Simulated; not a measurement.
# CrAs2: from a guess to a relaxed structure, part 2 of 2

The task: take a trial cell of CrAs2 to zero force and stress.

DFT PBE, scalar-relativistic, plane waves, PAW. Earlier steps stand in the parts before.

## Step 4: Full relaxation

The end of the coarse run is the new start.

Input file input.yaml:

```yaml
crystal:
  lattice:
    - [4.568640146, 0.0, 0.0]
    - [0.0, 4.568640146, 0.0]
    - [0.0, 0.0, 23.8]
  atoms:
    - { symbol: Cr, position: [0.0, 0.0, 0.2941176471], spin: 2.09 }
    - { symbol: As, position: [0.0, 0.5, 0.2941176471], spin: -0.12 }
    - { symbol: As, position: [0.5, 0.0, 0.2941176471], spin: -0.12 }
  periodic: [true, true, false]
basis:
  ecutwfc: 420
kpoints:
  mp_grid: { grid: [10, 10, 1] }
hamiltonian:
  xc: pbe
scf:
  occupations: { method: gaussian, width: 0.1 }
output:
  forces: true
  stress: true
  eigenvalues: true
  populations: true
magnetization:
  spin_polarized: true
relax:
  adjacent_minimum: "off"
  f_tol: 0.01
  max_steps: 80
  cell: { stress_2d_tol: 0.02 }
```

Launch:

```
> dft run input.yaml --threads 1 --pin off --max-ram 2048MiB --backend cpu --events-out ev --progress --plain --runs-dir out
```

The program printed, shortened:

```text
Warning: RAYON_NUM_THREADS=1 ignored (pool sized by the plan → 1); use --threads N
[...]
Pseudopotentials: kind: paw
Pseudopotential: Cr, paw, valence charge 14, recommended cutoff 420 eV (normal), Cr.paw
Pseudopotential: As, paw, valence charge 15, recommended cutoff 420 eV (normal), As.paw
Functional definition: PBE
[...]
Crystal: 3 atoms, lattice volume = 496.765 Å³
Basis set: ecut = 420 eV, 9743 PW (Γ), exchange–correlation on 64×64×320 points (8 copies of the dense FFT grid, shifted against one another)
Bands: 28, of which v1, the nominal top of the filled ones, is band 22 counted from 1 (21 counted from 0)
Symmetry: 16 space group operations
Space group: P4/mmm (ITA 123), of the structure as read, at distance tolerance 7.9e-5 Å
Magnetic group: BNS 123.339 (UNI 999), of the structure as read, at distance tolerance 7.9e-5 Å
k-points: 21 of 100
[...]
Starting moments: Σ|m| = 2.33 μB on 3 of 3 sites
[...]
        0.000000       0.017872       0.000000
        0.000000       0.000000       0.000000
  P = ½ c Tr σ = 0.0179 N/m
--- Band table (eV; the first three rows and the last of 42) ---
[...]
--- Relaxed structure (2 steps of the walk, 2 accepted, 1 SCFs on fresh bases) ---
  F+E_penalty+E_count = -13087.99867782 eV   max|allowed force component| = 3.616e-30 eV/Å   (the final SCF, on the basis selected at the relaxed cell)
  cell:  # Å, volume = 497.0526 Å³
    - [4.5699629388471585, 2.777477135877832e-35, 0.0]
    - [2.777477135877832e-35, 4.5699629388471585, 0.0]
    - [0.0, 0.0, 23.8]
  atoms:
    - { symbol: Cr, position: [-2.010764683385949e-87, -1.7564762916684058e-36, 0.29411764710000005] }
    - { symbol: As, position: [-6.586786093756522e-37, 0.5, 0.29411764710000005] }
    - { symbol: As, position: [0.5, 4.830309802088115e-36, 0.29411764710000005] }
--- Löwdin populations: 3 sites ---
  site symbol       q [e]    m [muB]
     0     Cr     13.6189     2.3582
     1     As     15.1242    -0.3417
     2     As     15.1242    -0.3417
  spilling = 0.003017 (of n_electrons = 44.000000)
```

Wall time 38 s (1 thread of AMD EPYC 9R45 (Zen 5), shared host); peak memory 0.99 GiB.

Step by step:

```tsv
step	energy from step 1 (eV/cell)	largest force component (eV/Å)	area (Å²)
1	0.0000	0.0000	20.872
2	0.0000	0.0000	20.885
3	0.0000	0.0000	20.885
```

Step 1 is the start. The plane-wave basis is chosen anew at step 3, where the geometry repeats and the energy can jump.

```tsv
	before	after
a (Å)	4.569	4.570
b (Å)	4.569	4.570
γ (°)	90.0	90.0
area (Å²/atom)	6.96	6.96
thickness between outermost nuclei (Å)	0.00	0.00
shortest distance (Å)	2.284	2.285
layer group	p4/mmm (No. 61)	p4/mmm (No. 61)
```

Site by site:

```tsv
atom	moment in the atom's sphere (μB)	Löwdin electrons
Cr1	1.88	13.62
As2	-0.13	15.12
As3	-0.13	15.12
```

## Step 5: Results

What follows sums up all 2 parts. Changes of volume or cell count from the first structure of part 1.

| quantity | value |
| --- | --- |
| symmetry at the end (tolerance 0.05 Å) | layer group p4/mmm (No. 61) |
| relaxed cell | a = 4.570 Å, b = 4.570 Å, γ = 90.0° |
| area | 6.96 Å²/atom |
| thickness between outermost nuclei | 0.00 Å |
| energy over the elements | +0.68 eV/atom |
| gap on the mesh | none (metal) |
| total moment | 1.71 μB/cell |

The layer group p4/mmm (No. 61) is kept, and the area per atom shrinks by 21.6 % from the first guess. The formation energy is positive, so the separate elements lie lower. No finished test with a distortion of lower symmetry is shown, so the end may be a saddle point. Other magnetic orders were not searched.
